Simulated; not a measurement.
# TiTl2Sb3: a trial structure relaxed, part 2 of 3

Aim: relax a trial structure of TiTl2Sb3 and see where it ends.

DFT PBE, scalar-relativistic, plane waves, PAW.

## Step 3: A loose first relaxation

input.yaml

```yaml
crystal:
  lattice:
    - [6.65057462, 0.0, 0.0]
    - [-3.32528731, 5.75956657, 0.0]
    - [0.0, 0.0, 4.31368289]
  atoms:
    - { symbol: Ti, position: [0.0, 0.0, 0.0] }
    - { symbol: Tl, position: [0.66666667, 0.33333333, 0.0] }
    - { symbol: Tl, position: [0.33333333, 0.66666667, 0.0] }
    - { symbol: Sb, position: [0.5, 0.0, 0.5] }
    - { symbol: Sb, position: [0.0, 0.5, 0.5] }
    - { symbol: Sb, position: [0.5, 0.5, 0.5] }
basis:
  ecutwfc: 420
kpoints:
  mp_grid: { grid: [3, 3, 4] }
hamiltonian:
  xc: pbe
scf:
  occupations: { method: gaussian, width: 0.1 }
  lower_state_search: "off"
output:
  forces: true
  stress: true
  eigenvalues: true
relax:
  adjacent_minimum: "off"
  f_tol: 0.04
  max_steps: 70
  cell: { stress_tol: 0.4 }
```

Run with:

```console
$ dft run input.yaml --threads 1 --pin off --max-ram 2048MiB --backend cpu --events-out ev --progress --plain --runs-dir out
```

The program printed:

```text
Warning: RAYON_NUM_THREADS=1 ignored (pool sized by the plan → 1); use --threads N
Engine: dft, x86_64-unknown-linux-gnu
Pseudopotentials: kind: paw
Pseudopotential: Ti, paw, valence charge 12, recommended cutoff 420 eV (normal), Ti.paw
Pseudopotential: Tl, paw, valence charge 13, recommended cutoff 420 eV (normal), Tl.paw
Pseudopotential: Sb, paw, valence charge 15, recommended cutoff 420 eV (normal), Sb.paw
Functional definition: PBE
  parameter kappa = 0.804
  parameter beta = 0.06672455060314922
  exchange = pbe_x(kappa = kappa, mu = beta*pi^2/3)
  correlation = pbe_c(beta = beta)
Crystal: 6 atoms, lattice volume = 165.233 Å³
Basis set: ecut = 420 eV, 3231 PW (Γ), exchange–correlation on 90×90×60 points (8 copies of the dense FFT grid, shifted against one another)
Bands: 50, of which v1, the nominal top of the filled ones, is band 42 counted from 1 (41 counted from 0)
Symmetry: 24 space group operations
Space group: P6/mmm (ITA 191), of the structure as read, at distance tolerance 5.5e-5 Å
k-points: 9 of 36
Non-local potential: Ti, projectors of the file, l = 0: 3, l = 1: 2, l = 2: 3, l = 3: 1
Non-local potential: Tl, projectors of the file, l = 0: 2, l = 1: 2, l = 2: 2, l = 3: 1
Non-local potential: Sb, projectors of the file, l = 0: 2, l = 1: 2, l = 2: 2, l = 3: 2
PAW form: soft (Blöchl's): semilocal exchange-correlation on the pseudo side does not see the compensation charge
PAW one-centre angular grid: Ti, 590 points (default); XC on 64 Gauss nodes
PAW one-centre angular grid: Tl, 590 points (default); XC on 64 Gauss nodes
PAW one-centre angular grid: Sb, 590 points (default); XC on 64 Gauss nodes
Initial density: superposition of atomic densities (neutral atoms: chi_scale 0, normalization atom), corrected by the library's trained network
Initial wavefunctions: pseudopotential atomic-orbital guess
Functional: x = pbe(κ = 0.804, μ = 0.2195149727645171), c = pbe(β = 0.06672455060314922)
SCF iter   1: F=—  HF=-44835.053437 eV  |F-HF|=—  |Δ(HF+E_count)|=         —  Δρ=5.03e-3  dr2=1.02e-1  ethr=1.77e-3  ⟨swp⟩=6.7  Hψ=1882  notcnv=0
preconditioner: auto → Kerker (q_TF=auto, 2.433 Å⁻¹)  [metal: Δε(μ)=0.033 eV  Ē_g=9.118 eV  σ=0.100 eV  W_gap=0.19  n_scr=44 (ndim 8)  ℏωp=19.4 eV  f_vac=0.000  D(μ)=9.99/eV (n_scr^D=112)]
SCF iter   2: F=—  HF=-44835.047246 eV  |F-HF|=—  |Δ(HF+E_count)|=   6.19e-3  Δρ=2.81e-3  dr2=3.12e-2  ethr=1.23e-4  ⟨swp⟩=1.1  Hψ=523  notcnv=0
SCF iter   3: F=—  HF=-44835.044522 eV  |F-HF|=—  |Δ(HF+E_count)|=   2.72e-3  Δρ=1.54e-3  dr2=8.91e-3  ethr=3.75e-5  ⟨swp⟩=1.9  Hψ=477  notcnv=0
SCF iter   4: F=—  HF=-44835.044325 eV  |F-HF|=—  |Δ(HF+E_count)|=   1.97e-4  Δρ=4.66e-4  dr2=4.03e-4  ethr=1.07e-5  ⟨swp⟩=1.2  Hψ=440  notcnv=0
SCF iter   5: F=—  HF=-44835.044293 eV  |F-HF|=—  |Δ(HF+E_count)|=   3.19e-5  Δρ=4.65e-4  dr2=9.63e-4  ethr=4.85e-7  ⟨swp⟩=2.0  Hψ=760  notcnv=0
SCF iter   6: F=—  HF=-44835.044259 eV  |F-HF|=—  |Δ(HF+E_count)|=   3.40e-5  Δρ=2.31e-4  dr2=2.54e-4  ethr=4.85e-7  ⟨swp⟩=1.0  Hψ=437  notcnv=0
SCF iter   7: F=—  HF=-44835.044251 eV  |F-HF|=—  |Δ(HF+E_count)|=   7.93e-6  Δρ=2.73e-5  dr2=2.48e-6  ethr=3.06e-7  ⟨swp⟩=1.0  Hψ=437  notcnv=0
SCF iter   8: F=—  HF=-44835.044224 eV  |F-HF|=—  |Δ(HF+E_count)|=   2.75e-5  Δρ=6.17e-6  dr2=1.70e-7  ethr=2.99e-9  ⟨swp⟩=2.9  Hψ=783  notcnv=0
SCF iter   9: F=-44835.044224 eV  HF=-44835.044224 eV  |F-HF|=1.16e-8  |Δ(HF+E_count)|=   9.84e-9  Δρ=1.81e-6  dr2=1.68e-8  ethr=1.20e-10  ⟨swp⟩=8.3  Hψ=1618  notcnv=0
SCF 1 converged in 9 iterations: F = -44835.044224 eV  dr2 = 1.68e-8
relax step   1: F+E_penalty+E_count = -44835.04422364 eV  Δ(F+E_penalty+E_count) = +0.000e0 eV  max|allowed force component| = 1.542e-18 eV/Å  Δτ_max = 0.0000 Å  P = +9.670 GPa  Ω = 165.233 Å³  (9 SCF iters, dr2 threshold 1.00e-7 eV, accepted)
Crystal: 6 atoms, lattice volume = 180.523 Å³
Basis set: ecut = 420 eV, 3531 PW (Γ), exchange–correlation on 90×90×60 points (8 copies of the dense FFT grid, shifted against one another)
Initial density: handed on by an earlier stage of this run
Initial wavefunctions: those handed on with the density
iter 1 solved again at ethr=4.89e-4 eV; its pass at ethr=3.10e-3 eV (dr2=4.06e-1 eV) is discarded
SCF iter   1: F=—  HF=-44835.790569 eV  |F-HF|=—  |Δ(HF+E_count)|=         —  Δρ=8.50e-3  dr2=4.16e-1  ethr=4.89e-4  ⟨swp⟩=1.0  Hψ=2440  notcnv=0
preconditioner: auto → Kerker (q_TF=auto, 2.397 Å⁻¹)  [metal: Δε(μ)=0.022 eV  Ē_g=8.809 eV  σ=0.100 eV  W_gap=0.12  n_scr=44 (ndim 8)  ℏωp=18.5 eV  f_vac=0.000  D(μ)=11.14/eV (n_scr^D=124)]
SCF iter   2: F=—  HF=-44835.777421 eV  |F-HF|=—  |Δ(HF+E_count)|=   1.31e-2  Δρ=4.25e-3  dr2=1.03e-1  ethr=4.89e-4  ⟨swp⟩=1.0  Hψ=450  notcnv=0
SCF iter   3: F=—  HF=-44835.773295 eV  |F-HF|=—  |Δ(HF+E_count)|=   4.13e-3  Δρ=1.29e-3  dr2=4.31e-3  ethr=1.25e-4  ⟨swp⟩=1.1  Hψ=452  notcnv=0
SCF iter   4: F=—  HF=-44835.772906 eV  |F-HF|=—  |Δ(HF+E_count)|=   3.89e-4  Δρ=4.05e-4  dr2=3.15e-4  ethr=5.19e-6  ⟨swp⟩=1.0  Hψ=450  notcnv=0
SCF iter   5: F=—  HF=-44835.772950 eV  |F-HF|=—  |Δ(HF+E_count)|=   4.37e-5  Δρ=1.38e-4  dr2=8.51e-5  ethr=3.80e-7  ⟨swp⟩=2.0  Hψ=722  notcnv=0
SCF iter   6: F=—  HF=-44835.772952 eV  |F-HF|=—  |Δ(HF+E_count)|=   2.08e-6  Δρ=3.95e-5  dr2=6.02e-6  ethr=1.03e-7  ⟨swp⟩=1.6  Hψ=461  notcnv=0
SCF iter   7: F=-44835.772952 eV  HF=-44835.772952 eV  |F-HF|=1.54e-7  |Δ(HF+E_count)|=   7.47e-8  Δρ=9.01e-6  dr2=4.14e-7  ethr=7.23e-10  ⟨swp⟩=4.2  Hψ=1894  notcnv=0
SCF 2 converged in 7 iterations: F = -44835.772952 eV  dr2 = 4.14e-7
relax step   2: F+E_penalty+E_count = -44835.77295169 eV  Δ(F+E_penalty+E_count) = -7.287e-1 eV  max|allowed force component| = 3.855e-17 eV/Å  Δτ_max = 0.0000 Å  P = +3.408 GPa  Ω = 180.523 Å³  energy of the carried Pulay correction = -3.821e-3 eV  (7 SCF iters, dr2 threshold 6.00e-7 eV, accepted)
Crystal: 6 atoms, lattice volume = 188.143 Å³
Basis set: ecut = 420 eV, 3651 PW (Γ), exchange–correlation on 90×90×60 points (8 copies of the dense FFT grid, shifted against one another)
iter 1 solved again at ethr=1.37e-4 eV; its pass at ethr=3.10e-3 eV (dr2=1.14e-1 eV) is discarded
SCF iter   1: F=—  HF=-44836.062806 eV  |F-HF|=—  |Δ(HF+E_count)|=         —  Δρ=5.06e-3  dr2=1.16e-1  ethr=1.37e-4  ⟨swp⟩=1.1  Hψ=2362  notcnv=0
preconditioner: auto → Kerker (q_TF=auto, 2.380 Å⁻¹)  [metal: Δε(μ)=0.029 eV  Ē_g=8.606 eV  σ=0.100 eV  W_gap=0.16  n_scr=44 (ndim 8)  ℏωp=18.2 eV  f_vac=0.000  D(μ)=9.80/eV (n_scr^D=82)]
SCF iter   2: F=—  HF=-44836.056417 eV  |F-HF|=—  |Δ(HF+E_count)|=   6.39e-3  Δρ=2.12e-3  dr2=2.16e-2  ethr=1.37e-4  ⟨swp⟩=1.0  Hψ=450  notcnv=0
SCF iter   3: F=—  HF=-44836.055296 eV  |F-HF|=—  |Δ(HF+E_count)|=   1.12e-3  Δρ=1.02e-3  dr2=3.94e-3  ethr=2.60e-5  ⟨swp⟩=1.1  Hψ=452  notcnv=0
SCF iter   4: F=—  HF=-44836.054863 eV  |F-HF|=—  |Δ(HF+E_count)|=   4.33e-4  Δρ=3.83e-4  dr2=5.64e-4  ethr=4.74e-6  ⟨swp⟩=1.3  Hψ=453  notcnv=0
SCF iter   5: F=—  HF=-44836.054857 eV  |F-HF|=—  |Δ(HF+E_count)|=   6.09e-6  Δρ=1.21e-4  dr2=7.84e-5  ethr=6.80e-7  ⟨swp⟩=2.0  Hψ=501  notcnv=0
SCF iter   6: F=—  HF=-44836.054851 eV  |F-HF|=—  |Δ(HF+E_count)|=   5.80e-6  Δρ=5.41e-5  dr2=5.69e-6  ethr=9.44e-8  ⟨swp⟩=2.0  Hψ=503  notcnv=0
SCF iter   7: F=-44836.054852 eV  HF=-44836.054852 eV  |F-HF|=1.18e-7  |Δ(HF+E_count)|=   1.23e-6  Δρ=1.27e-5  dr2=3.99e-7  ethr=7.23e-10  ⟨swp⟩=4.1  Hψ=2174  notcnv=0
SCF 3 converged in 7 iterations: F = -44836.054852 eV  dr2 = 3.99e-7
relax step   3: F+E_penalty+E_count = -44836.05485212 eV  Δ(F+E_penalty+E_count) = -2.819e-1 eV  max|allowed force component| = 3.392e-17 eV/Å  Δτ_max = 0.0000 Å  P = +1.044 GPa  Ω = 188.143 Å³  energy of the carried Pulay correction = -5.636e-3 eV  (7 SCF iters, dr2 threshold 6.00e-7 eV, accepted)
[... from here on, the SCF cycles and remarks between the steps are left out ...]
relax step   4: F+E_penalty+E_count = -44836.30358000 eV  Δ(F+E_penalty+E_count) = -2.487e-1 eV  max|allowed force component| = 5.782e-17 eV/Å  Δτ_max = 0.0000 Å  P = +0.061 GPa  Ω = 191.089 Å³  energy of the carried Pulay correction = -6.357e-3 eV  (7 SCF iters, dr2 threshold 6.00e-7 eV, accepted)
relax step   5: F+E_penalty+E_count = -44836.61827821 eV  Δ(F+E_penalty+E_count) = -3.147e-1 eV  max|allowed force component| = 8.712e-17 eV/Å  Δτ_max = 0.0000 Å  P = -0.992 GPa  Ω = 190.916 Å³  energy of the carried Pulay correction = -6.384e-3 eV  (8 SCF iters, dr2 threshold 6.00e-7 eV, accepted)
relax step   6: F+E_penalty+E_count = -44837.00970394 eV  Δ(F+E_penalty+E_count) = -3.914e-1 eV  max|allowed force component| = 1.480e-16 eV/Å  Δτ_max = 0.0000 Å  P = -1.326 GPa  Ω = 183.905 Å³  energy of the carried Pulay correction = -4.865e-3 eV  (9 SCF iters, dr2 threshold 6.00e-7 eV, accepted)
relax step   7: F+E_penalty+E_count = -44837.30451662 eV  Δ(F+E_penalty+E_count) = -2.948e-1 eV  max|allowed force component| = 3.585e-17 eV/Å  Δτ_max = 0.0000 Å  P = -0.255 GPa  Ω = 171.868 Å³  energy of the carried Pulay correction = -2.051e-3 eV  (8 SCF iters, dr2 threshold 6.00e-7 eV, accepted)
relax step   8: F+E_penalty+E_count = -44837.69684522 eV  Δ(F+E_penalty+E_count) = -3.923e-1 eV  max|allowed force component| = 6.476e-17 eV/Å  Δτ_max = 0.0000 Å  P = +2.712 GPa  Ω = 171.868 Å³  stress off target by 7.99e0 GPa  SCF on the basis re-selected at this cell (its energy is not comparable with the rows above)  (10 SCF iters)
relax step   9: F+E_penalty+E_count = -44837.94731205 eV  Δ(F+E_penalty+E_count) = -2.505e-1 eV  max|allowed force component| = 2.575e-16 eV/Å  Δτ_max = 0.0000 Å  P = +0.820 GPa  Ω = 178.796 Å³  energy of the carried Pulay correction = -1.641e-3 eV  (9 SCF iters, dr2 threshold 6.00e-7 eV, accepted)
relax step  10: F+E_penalty+E_count = -44838.08806996 eV  Δ(F+E_penalty+E_count) = -1.408e-1 eV  max|allowed force component| = 1.604e-16 eV/Å  Δτ_max = 0.0000 Å  P = +0.584 GPa  Ω = 181.321 Å³  energy of the carried Pulay correction = -2.279e-3 eV  (8 SCF iters, dr2 threshold 6.00e-7 eV, accepted)
relax step  11: F+E_penalty+E_count = -44838.11008175 eV  Δ(F+E_penalty+E_count) = -2.201e-2 eV  max|allowed force component| = 2.591e-16 eV/Å  Δτ_max = 0.0000 Å  P = -0.362 GPa  Ω = 187.436 Å³  energy of the carried Pulay correction = -3.984e-3 eV  (8 SCF iters, dr2 threshold 6.00e-7 eV, accepted)
relax step  12: F+E_penalty+E_count = -44838.11433278 eV  Δ(F+E_penalty+E_count) = -4.251e-3 eV  max|allowed force component| = 1.850e-17 eV/Å  Δτ_max = 0.0000 Å  P = -0.017 GPa  Ω = 185.404 Å³  energy of the carried Pulay correction = -3.396e-3 eV  (7 SCF iters, dr2 threshold 6.00e-7 eV, accepted)
Basis set: ecut = 420 eV, 3609 PW (Γ), exchange–correlation on 80×80×90 points (8 copies of the dense FFT grid, shifted against one another)
iter 1 solved again at ethr=6.05e-7 eV; its pass at ethr=3.10e-3 eV (dr2=5.02e-4 eV) is discarded
SCF iter   1: F=—  HF=-44838.118498 eV  |F-HF|=—  |Δ(HF+E_count)|=         —  Δρ=1.62e-4  dr2=3.99e-6  ethr=6.05e-7  ⟨swp⟩=3.4  Hψ=2906  notcnv=0
preconditioner: auto → LDOS  [metal: Δε(μ)=0.034 eV  Ē_g=8.648 eV  σ=0.100 eV  W_gap=0.19  n_scr=52 (ndim 8)  ℏωp=18.3 eV  f_vac=0.013  D(μ)=12.68/eV (n_scr^D=144)  β→1.0]
SCF iter   2: F=—  HF=-44838.118944 eV  |F-HF|=—  |Δ(HF+E_count)|=   4.46e-4  Δρ=8.60e-5  dr2=2.38e-5  ethr=4.81e-9  ⟨swp⟩=2.1  Hψ=838  notcnv=0
SCF iter   3: F=—  HF=-44838.118943 eV  |F-HF|=—  |Δ(HF+E_count)|=   1.48e-6  Δρ=3.31e-5  dr2=3.60e-6  ethr=4.81e-9  ⟨swp⟩=2.0  Hψ=828  notcnv=0
SCF iter   4: F=—  HF=-44838.118943 eV  |F-HF|=—  |Δ(HF+E_count)|=   8.20e-7  Δρ=7.33e-5  dr2=6.76e-6  ethr=4.34e-9  ⟨swp⟩=2.0  Hψ=745  notcnv=0
SCF iter   5: F=—  HF=-44838.118942 eV  |F-HF|=—  |Δ(HF+E_count)|=   1.05e-6  Δρ=9.68e-6  dr2=3.29e-7  ethr=4.34e-9  ⟨swp⟩=2.0  Hψ=700  notcnv=0
SCF iter   6: F=—  HF=-44838.118942 eV  |F-HF|=—  |Δ(HF+E_count)|=   2.39e-9  Δρ=2.34e-6  dr2=1.50e-8  ethr=3.96e-10  ⟨swp⟩=2.0  Hψ=468  notcnv=0
SCF iter   7: F=-44838.118942 eV  HF=-44838.118942 eV  |F-HF|=1.25e-9  |Δ(HF+E_count)|=   3.74e-9  Δρ=5.51e-7  dr2=6.50e-10  ethr=4.63e-12  ⟨swp⟩=2.8  Hψ=1587  notcnv=0
SCF 13 converged in 7 iterations: F = -44838.118942 eV  dr2 = 6.50e-10
relax step  13: F+E_penalty+E_count = -44838.11894230 eV  Δ(F+E_penalty+E_count) = -4.610e-3 eV  max|allowed force component| = 8.327e-17 eV/Å  Δτ_max = 0.0000 Å  P = +0.005 GPa  Ω = 185.404 Å³  stress off target by 6.63e-2 GPa  SCF on the basis re-selected at this cell (its energy is not comparable with the rows above)  (7 SCF iters)
basis re-selected at this cell: Δ(F+E_penalty+E_count) = -4.610e-3 eV, ΔP = +0.022 GPa vs the last step (what re-selecting the basis moved, of the pressure what is left beyond the Pulay correction that the steps carried, after the strain that the cell walked since its last selection, with what the two solves' SCF thresholds leave and, on support functions, any second-order correction that the steps lacked; it is no measure of the basis error at this ecutwfc). The dense FFT grid was sized anew with the basis: this SCF ran on 40×40×45 points, the steps before it on 40×40×40, so part of this shift can come from that change (see relax.cell in the input reference). This SCF's stress stands 6.63e-2 GPa from its target on what of the cell is left free (relax.cell.stress_tol is 4.00e-1 GPa) and its largest allowed force component is 8.33e-17 eV/Å (relax.f_tol is 4.00e-2 eV/Å): within both
SCF converged after 7 iterations
Free energy (F): -44838.118942 eV
Harris-Foulkes:  -44838.118942 eV  (|F-HF|=1.25e-9)
Internal energy: -44838.055548 eV  (E = F + TS)
E sigma→0 (E₀):  -44838.087245 eV
Entropy (-TS):   -0.063395 eV (-10.566 meV/atom)
Fermi energy:    9.101813 eV
--- Per-component energies (eV) ---
  E_band       = -779.144005
  E_kinetic    = 1554.304066
  E_local      = -8191.111229  (includes V_loc(G=0)·N_el)
  E_nonlocal   = 1732.617448
  E_hartree    = 3507.199758
  E_xc         = -970.090452
  E_vxc        = -689.393220  (∫ρ·V_xc dr)
  E_paw        = -35102.557410  (= ΣΔE_a)
  E_vpaw       = -2199.959964  (= ΣTr[D̂ρ^β])
  E_aug_tail   = 0.000184  (compensation charges beyond the density's cutoff)
  E_ewald      = -7368.417913
  E_smearing   = -0.063395  (= −TS)
  E_closure    = -0.000000  (closes the sum)
  Σ components = -44838.118942   (vs F -44838.118942, Δ=0.00e0)
--- Forces (eV/Å), atoms counted from 1 ---
  atom   1  Ti    -0.00000000    -0.00000000     0.00000000
  atom   2  Tl     0.00000000     0.00000000     0.00000000
  atom   3  Tl     0.00000000    -0.00000000     0.00000000
  atom   4  Sb    -0.00000000     0.00000000     0.00000000
  atom   5  Sb     0.00000000     0.00000000     0.00000000
  atom   6  Sb    -0.00000000     0.00000000     0.00000000
  max |Σ_I F_I| component: 5.55e-17 eV/Å
--- Stress (GPa, compression-positive) ---
       -0.026007       0.000000       0.000000
        0.000000      -0.026007       0.000000
        0.000000       0.000000       0.066254
  P = ⅓ Tr σ = 0.0047 GPa (0.047 kbar)
--- Band table (eV; the first three rows and the last of 9) ---
  k-point 0: bands = ["-48.8892", "-25.2098", "-25.1120", "-25.1120", "-20.3424", "-20.2934", "-20.2934", "-20.2084", "-20.1332", "-20.1332", "-20.1281", "-20.0905", "-20.0905", "-20.0754", "-20.0754", "-20.0606", "-20.0397", "-20.0397", "-19.9879", "-3.1970", "-2.2053", "-2.2053", "-2.1841", "-2.1841", "-2.1689", "-2.0845", "-2.0574", "-2.0574", "-2.0401", "-2.0401", "1.6442", "1.6442", "2.1610", "2.7620", "4.5712", "5.6766", "5.6766", "5.9927", "8.1651", "8.1651", "8.9128", "9.1363", "9.1363", "9.3460", "9.3460", "10.3167", "10.5981", "11.2588", "11.2588", "11.4077"]
  k-point 1: bands = ["-48.8892", "-25.2098", "-25.1120", "-25.1120", "-20.3424", "-20.2934", "-20.2934", "-20.2085", "-20.1332", "-20.1332", "-20.1281", "-20.0905", "-20.0905", "-20.0754", "-20.0754", "-20.0606", "-20.0397", "-20.0397", "-19.9879", "-3.0851", "-2.2224", "-2.2167", "-2.2167", "-2.1829", "-2.1829", "-2.0678", "-2.0570", "-2.0570", "-2.0424", "-2.0424", "1.4430", "1.7151", "1.7151", "2.8432", "5.5136", "5.7070", "5.7070", "5.9454", "7.5327", "7.5327", "9.0736", "9.2332", "9.2332", "9.6879", "9.6879", "10.3934", "10.7629", "10.7629", "11.7279", "11.8747"]
  k-point 2: bands = ["-48.8892", "-25.2098", "-25.1120", "-25.1120", "-20.3424", "-20.2934", "-20.2934", "-20.2086", "-20.1332", "-20.1332", "-20.1280", "-20.0905", "-20.0905", "-20.0754", "-20.0754", "-20.0606", "-20.0397", "-20.0397", "-19.9879", "-2.9422", "-2.3043", "-2.2274", "-2.2274", "-2.1823", "-2.1823", "-2.0564", "-2.0564", "-2.0510", "-2.0448", "-2.0448", "0.9689", "1.7893", "1.7893", "2.9438", "5.0966", "5.7381", "5.7381", "7.1138", "7.1138", "7.6867", "9.3933", "9.3933", "9.5700", "9.7498", "9.8159", "9.8159", "10.2966", "10.2966", "10.8230", "10.9758"]
  k-point 8: bands = ["-48.8892", "-25.2098", "-25.1121", "-25.1121", "-20.2499", "-20.2352", "-20.2352", "-20.1606", "-20.1606", "-20.1276", "-20.1276", "-20.1069", "-20.1019", "-20.0995", "-20.0802", "-20.0802", "-20.0786", "-20.0786", "-20.0743", "-2.3546", "-2.2650", "-2.2615", "-2.2615", "-2.2127", "-2.2127", "-2.0367", "-2.0367", "-2.0179", "-1.8627", "-1.4871", "-1.4871", "1.0945", "2.4357", "2.4357", "5.8944", "6.6509", "6.6509", "7.3554", "8.5792", "8.5792", "9.0935", "9.1528", "9.1528", "9.3931", "9.3931", "10.4877", "11.2838", "11.2838", "11.4231", "11.4231"]
--- Relaxed structure (11 steps of the walk, 11 accepted, 2 SCFs on fresh bases) ---
  F+E_penalty+E_count = -44838.11894230 eV   max|allowed force component| = 8.327e-17 eV/Å   (the final SCF, on the basis selected at the relaxed cell)
  cell:  # Å, volume = 185.4044 Å³
    - [5.89022836461911, 6.224474024824826e-34, 0.0]
    - [-2.945114182309555, 5.101087397851818, 0.0]
    - [0.0, 0.0, 6.170569091506993]
  atoms:
    - { symbol: Ti, position: [-6.708685730860763e-35, 1.05541212393891e-34, 0.0] }
    - { symbol: Tl, position: [0.6666666666666667, 0.33333333333333337, 0.0] }
    - { symbol: Tl, position: [0.33333333333333337, 0.6666666666666667, 0.0] }
    - { symbol: Sb, position: [0.5, 7.558562075734107e-35, 0.49999999999999994] }
    - { symbol: Sb, position: [5.551115123125783e-17, 0.5000000000000001, 0.49999999999999994] }
    - { symbol: Sb, position: [0.5, 0.5000000000000001, 0.49999999999999994] }
```

It took 40 s on 1 thread of Intel Xeon 6975P-C (Granite Rapids), shared host; peak memory 0.55 GiB.

The steps of the relaxation:

| step | energy from step 1 (eV/cell) | largest force component (eV/Å) | pressure (GPa) | volume (Å³) |
| --- | --- | --- | --- | --- |
| 1 | 0.0000 | 0.0000 | 9.67 | 165.23 |
| 2 | -0.7287 | 0.0000 | 3.41 | 180.52 |
| 3 | -1.0106 | 0.0000 | 1.04 | 188.14 |
| 4 | -1.2594 | 0.0000 | 0.06 | 191.09 |
| 5 | -1.5741 | 0.0000 | -0.99 | 190.92 |
| 6 | -1.9655 | 0.0000 | -1.33 | 183.91 |
| 7 | -2.2603 | 0.0000 | -0.25 | 171.87 |
| 8 | -2.6526 | 0.0000 | 2.71 | 171.87 |
| 9 | -2.9031 | 0.0000 | 0.82 | 178.80 |
| 10 | -3.0438 | 0.0000 | 0.58 | 181.32 |
| 11 | -3.0659 | 0.0000 | -0.36 | 187.44 |
| 12 | -3.0701 | 0.0000 | -0.02 | 185.40 |
| 13 | -3.0747 | 0.0000 | 0.00 | 185.40 |

Step 1 is the start. Steps 8, 13 each repeat the geometry before them on a plane-wave basis chosen anew, so the energy can jump there without any move.

|  | before | after | change |
| --- | --- | --- | --- |
| a (Å) | 6.651 | 5.890 | -11.4 % |
| b (Å) | 6.651 | 5.890 | -11.4 % |
| c (Å) | 4.314 | 6.171 | +43.0 % |
| volume (Å³/atom) | 27.54 | 30.90 | +12.2 % |
| shortest distance (Å) | 2.888 | 2.945 | +2.0 % |
| space group (0.01 Å) | P6/mmm | P6/mmm | same |

The run keeps the 24 symmetry operations of the start, so it could not have lowered the symmetry.

(Continued in part 3 of 3.)
